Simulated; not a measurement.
**NbRu: response to strain**

NbRu is deformed so: equal xx and yy strain of -1 %. What stress and forces result, by LAPW, PAW and all-electron datasets made for the crystal?

Method: DFT PBEsol, scalar-relativistic.

## 1. The starting structure

It takes space group P4/mmm (No. 123, tetragonal). The conventional cell has a = 3.000 Å, b = 3.000 Å, c = 3.380 Å, α = 90.00°, β = 90.00°, γ = 90.00°. Nb (site symmetry 4/mmm) is surrounded by 8 Ru at 2.71 Å and 4 Nb at 3.00 Å. Ru (site symmetry 4/mmm) has 8 Nb at 2.71 Å and 4 Ru at 3.00 Å as nearest neighbours.

Coordinates:

```xyz
2
Lattice="3.0000 0.0000 0.0000 0.0000 3.0000 0.0000 0.0000 0.0000 3.3800" Properties=species:S:1:pos:R:3 pbc="T T T"
Nb    0.0000    0.0000    0.0000
Ru    1.5000    1.5000    1.6900
```

Atoms are numbered in the order of the input: Nb1, Ru2.

## 2. After the deformation

Space group P4/mmm before, P4/mmm after.

## 3. LAPW, all electrons

input.yaml

```yaml
crystal:
  lattice:
    - [2.97, 0.0, 0.0]
    - [0.0, 2.97, 0.0]
    - [0.0, 0.0, 3.38]
  atoms:
    - { symbol: Nb, position: [0.0, 0.0, 0.0] }
    - { symbol: Ru, position: [0.5, 0.5, 0.5] }
kpoints:
  mp_grid: { grid: [11, 11, 10] }
  band_path:
    path:
      - [0.0, 0.0, 0.0]
      - [0.0, 0.5, 0.0]
      - [0.5, 0.5, 0.0]
      - [0.0, 0.0, 0.0]
      - [0.0, 0.0, 0.5]
      - [0.0, 0.5, 0.5]
      - [0.5, 0.5, 0.5]
      - [0.0, 0.0, 0.5]
      - [0.0, 0.5, 0.0]
    npoints: 5
scf:
  occupations: { method: fermi_dirac, width: 0.05 }
hamiltonian:
  xc: pbesol
  pseudopotentials: { kind: all_electron, lapw: { basis_error: 0.0005 } }
output:
  forces: true
  stress: true
  eigenvalues: true
```

Command:

```console
> dft run input.yaml --threads 1 --pin off --max-ram 3072MiB --backend cpu --events-out ev --progress --plain --runs-dir out
```

The program printed (excerpt; [...] marks lines left out):

```text
LAPW: plane waves up to 8.549 Å⁻¹, error target 5.0e-4 eV per atom; small_component_spin mean_spin; Nb in spheres of 1.321 Å, 31 of its electrons in bands, Dirac shells []; Ru in spheres of 1.375 Å, 26 of its electrons in bands, Dirac shells []
[...]
Pseudopotentials: kind: all_electron
Pseudopotential: Nb, LAPW, valence charge 31, Koelling and Harmon's equation, gaussian nucleus
Pseudopotential: Ru, LAPW, valence charge 26, Koelling and Harmon's equation, gaussian nucleus
Functional definition: PBEsol
[...]
Crystal: 2 atoms, lattice volume = 29.815 Å³
Basis set: ecut = 278.47018757650693 eV, 305 PW (Γ), exchange–correlation at level 2
Bands: 35, of which v1, the nominal top of the filled ones, is band 29 counted from 1 (28 counted from 0)
Symmetry: 16 space group operations
Space group: P4/mmm (ITA 123), of the structure as read, at distance tolerance 3.1e-5 Å
k-points: 126 of 1210
[...]
SCF iter   1: F=—  HF=-227123.348752 eV  |F-HF|=—  |Δ(HF+E_count)|=         —  Δρ=5.43e-2  dr2=8.00e-1  ethr=1.40e-3  ⟨swp⟩=2.1  Hψ=27175  notcnv=0
[...]
the basis was enlarged: its passes take 517.2 KiB over the memory plan, 1 of 1 planned eigensolver slots
[...]
SCF iter  10: F=-227122.234504 eV  HF=-227122.234504 eV  |F-HF|=4.79e-8  |Δ(HF+E_count)|=   1.49e-7  Δρ=1.36e-5  dr2=9.01e-8  ethr=1.60e-9  ⟨swp⟩=2.0  Hψ=12990  notcnv=0
[...]
NSCF: frozen V_eff on 41 k-points
SCF converged after 10 iterations
Free energy (F): -227122.234504 eV
[...]
E sigma→0 (E₀):  -227122.223472 eV
Entropy (-TS):   -0.022065 eV (-11.033 meV/atom)
Fermi energy:    24.372490 eV
[...]
--- Forces (eV/Å), atoms counted from 1 ---
  atom   1  Nb    -0.00000000     0.00000000     0.00000000
  atom   2  Ru    -0.00000000    -0.00000000     0.00000000
[...]
--- Stress (GPa, compression-positive) ---
       10.679900       0.000000       0.000000
        0.000000      10.679900       0.000000
        0.000000       0.000000       9.683310
  P = ⅓ Tr σ = 10.3477 GPa (103.477 kbar)
--- Band table (eV; the first three rows and the last of 126) ---
[...]
```

It took 44 s on 1 thread of Arm Neoverse V2, shared host; peak memory 0.6 GiB.

In short: pressure 10.35 GPa; no gap.

## 4. PAW on the default files

input.yaml

```yaml
crystal:
  lattice:
    - [2.97, 0.0, 0.0]
    - [0.0, 2.97, 0.0]
    - [0.0, 0.0, 3.38]
  atoms:
    - { symbol: Nb, position: [0.0, 0.0, 0.0] }
    - { symbol: Ru, position: [0.5, 0.5, 0.5] }
kpoints:
  mp_grid: { grid: [11, 11, 10] }
scf:
  occupations: { method: fermi_dirac, width: 0.05 }
hamiltonian:
  xc: pbesol
  pseudopotentials: { kind: paw }
output:
  forces: true
  stress: true
  eigenvalues: true
  efg: { contact_densities: true }
```

Command:

```console
> dft run input.yaml --threads 1 --pin off --max-ram 3072MiB --backend cpu --events-out ev --progress --plain --runs-dir out
```

The program printed (excerpt; [...] marks lines left out):

```text
Nb, Ru: output.efg is read without spin–orbit coupling, which moves field gradients at and beside such atoms by some per cent and up to a factor of two; PAW files take it under magnetization.noncollinear and magnetization.spin_orbit
[...]
Pseudopotentials: kind: paw
Pseudopotential: Nb, paw, valence charge 13, recommended cutoff 420 eV (normal)
Pseudopotential: Ru, paw, valence charge 16, recommended cutoff 420 eV (normal)
[... 1 set-up line as earlier in the session ...]
[...]
Crystal: 2 atoms, lattice volume = 29.815 Å³
Basis set: ecut = 420 eV, 575 PW (Γ), exchange–correlation on 40×40×48 points (8 copies of the dense FFT grid, shifted against one another)
Bands: 19, of which v1, the nominal top of the filled ones, is band 15 counted from 1 (14 counted from 0)
[... 2 set-up lines as earlier in the session ...]
k-points: 126 of 1210
[...]
  atom   1  Nb    -0.00000000     0.00000000     0.00000000
  atom   2  Ru     0.00000000     0.00000000     0.00000000
[...]
--- Stress (GPa, compression-positive) ---
       10.679531       0.000000       0.000000
        0.000000      10.679531       0.000000
        0.000000       0.000000       9.715081
  P = ⅓ Tr σ = 10.3580 GPa (103.580 kbar)
--- PAW observables at the nuclei: V_zz in 10²¹ V/m², potentials from the cell's mean, atoms counted from 1 ---
  atom   1  Nb V_zz =    -0.077516   η = 0.0000   by run symmetry: allowed
            electrostatic potential = -6148.716621 V   contact ρ = 540055.279146 e/Å³
  atom   2  Ru V_zz =    +4.187522   η = 0.0000   by run symmetry: allowed
            electrostatic potential = -6804.264814 V   contact ρ = 718389.444531 e/Å³
--- Band table (eV; the first three rows and the last of 126) ---
  k-point 0: bands = ["-50.7186", "-33.0814", "-20.7804", "-20.6766", "-20.6766", "-9.0938", "-8.8579", "-8.8579", "14.4661", "15.9522", "16.2394", "19.6368", "19.6368", "20.7601", "22.2296", "23.8655", "26.0281", "26.2508", "26.2508"]
[...]
```

Run time: 4.3 s. Hardware: 1 thread of Arm Neoverse V2, shared host; peak memory 0.39 GiB.

Read from it: pressure 10.36 GPa; no gap; Vzz Nb1 -0.08 (η = 0.00), Ru2 4.19 (η = 0.00) (10²¹ V/m²).

## 5. All-electron PAW on datasets made for the crystal

input.yaml, as its differences from that of step 4:

```diff
@@ -14,3 +14,3 @@
   xc: pbesol
-  pseudopotentials: { kind: paw }
+  pseudopotentials: { kind: all_electron, datasets: crystal }
 output:
```

Command:

```console
> dft run input.yaml --threads 1 --pin off --max-ram 3072MiB --backend cpu --events-out ev --progress --plain --runs-dir out
```

The program printed (excerpt; [...] marks lines left out):

```text
[...]
band count auto-derived: 21 (N_el = 29.0; filled up to band 15; 19 by the electrons, moments and atoms)
Nb, Ru: output.efg is read without spin–orbit coupling, which moves field gradients at and beside such atoms by some per cent and up to a factor of two; PAW files take it under magnetization.noncollinear and magnetization.spin_orbit
[...]
[... 1 set-up line as earlier in the session ...]
Pseudopotential: Nb, paw, valence charge 13, recommended cutoff 260 eV (normal), Koelling and Harmon's equation, gaussian nucleus
Pseudopotential: Ru, paw, valence charge 16, recommended cutoff 260 eV (normal), Koelling and Harmon's equation, gaussian nucleus
[... 1 set-up line as earlier in the session ...]
[...]
Crystal: 2 atoms, lattice volume = 29.815 Å³
Basis set: ecut = 260 eV, 277 PW (Γ), exchange–correlation on 32×32×36 points (8 copies of the dense FFT grid, shifted against one another)
[...]
  atom   1  Nb    -0.00000000    -0.00000000     0.00000000
  atom   2  Ru     0.00000000     0.00000000     0.00000000
[...]
--- Stress (GPa, compression-positive) ---
       10.681290       0.000000       0.000000
        0.000000      10.681290       0.000000
        0.000000       0.000000       9.685878
  P = ⅓ Tr σ = 10.3495 GPa (103.495 kbar)
--- PAW observables at the nuclei: V_zz in 10²¹ V/m², potentials from the cell's mean, atoms counted from 1 ---
  atom   1  Nb V_zz =    -0.067212   η = 0.0000   by run symmetry: allowed
            electrostatic potential = -6146.866590 V   contact ρ = 540110.208433 e/Å³
  atom   2  Ru V_zz =    +4.352361   η = 0.0000   by run symmetry: allowed
            electrostatic potential = -6802.546661 V   contact ρ = 718417.926102 e/Å³
--- Band table (eV; the first three rows and the last of 126) ---
  k-point 0: bands = ["-48.3841", "-30.7545", "-18.4461", "-18.3429", "-18.3429", "-6.7644", "-6.5286", "-6.5286", "16.7910", "18.2778", "18.5648", "21.9638", "21.9638", "23.0873", "24.5584", "26.1945", "28.3571", "28.5799", "28.5799"]
[...]
```

Wall time 16 s (1 thread of Arm Neoverse V2, shared host); peak memory 0.65 GiB.

Read from it: pressure 10.35 GPa; no gap; Vzz Nb1 -0.07 (η = 0.00), Ru2 4.35 (η = 0.00) (10²¹ V/m²).

## 6. Stress and forces compared

Stress (GPa, compression positive):

```tsv
method	xx	yy	zz	yz	xz	xy
LAPW	10.68	10.68	9.68	0.00	0.00	0.00
PAW	10.68	10.68	9.72	0.00	0.00	0.00
crystal datasets	10.68	10.68	9.69	0.00	0.00	0.00
```

| method | pressure (GPa) | Vzz Nb1 (10²¹ V/m²) | Vzz Ru2 (10²¹ V/m²) | SCF cycles, all passes |
| --- | --- | --- | --- | --- |
| LAPW | 10.35 | – | – | 10 |
| PAW | 10.36 | -0.08 | 4.19 | 6 |
| crystal datasets | 10.35 | -0.07 | 4.35 | 10 |

## 7. Outcome

| quantity | value |
| --- | --- |
| pressure | LAPW 10.35, PAW 10.36, crystal datasets 10.35 GPa |
| largest shear or deviatoric stress (LAPW) | 0.66 GPa |

In words: The largest part of the stress beyond the pressure is 0.66 GPa in size, in the zz component; the atoms are carried along and not relaxed. No run of the undeformed cell stands beside it, so the pressure holds what the given cell had before the change. PAW: stress within 0.03 GPa of LAPW. Crystal datasets: stress within 0.01 GPa of LAPW.
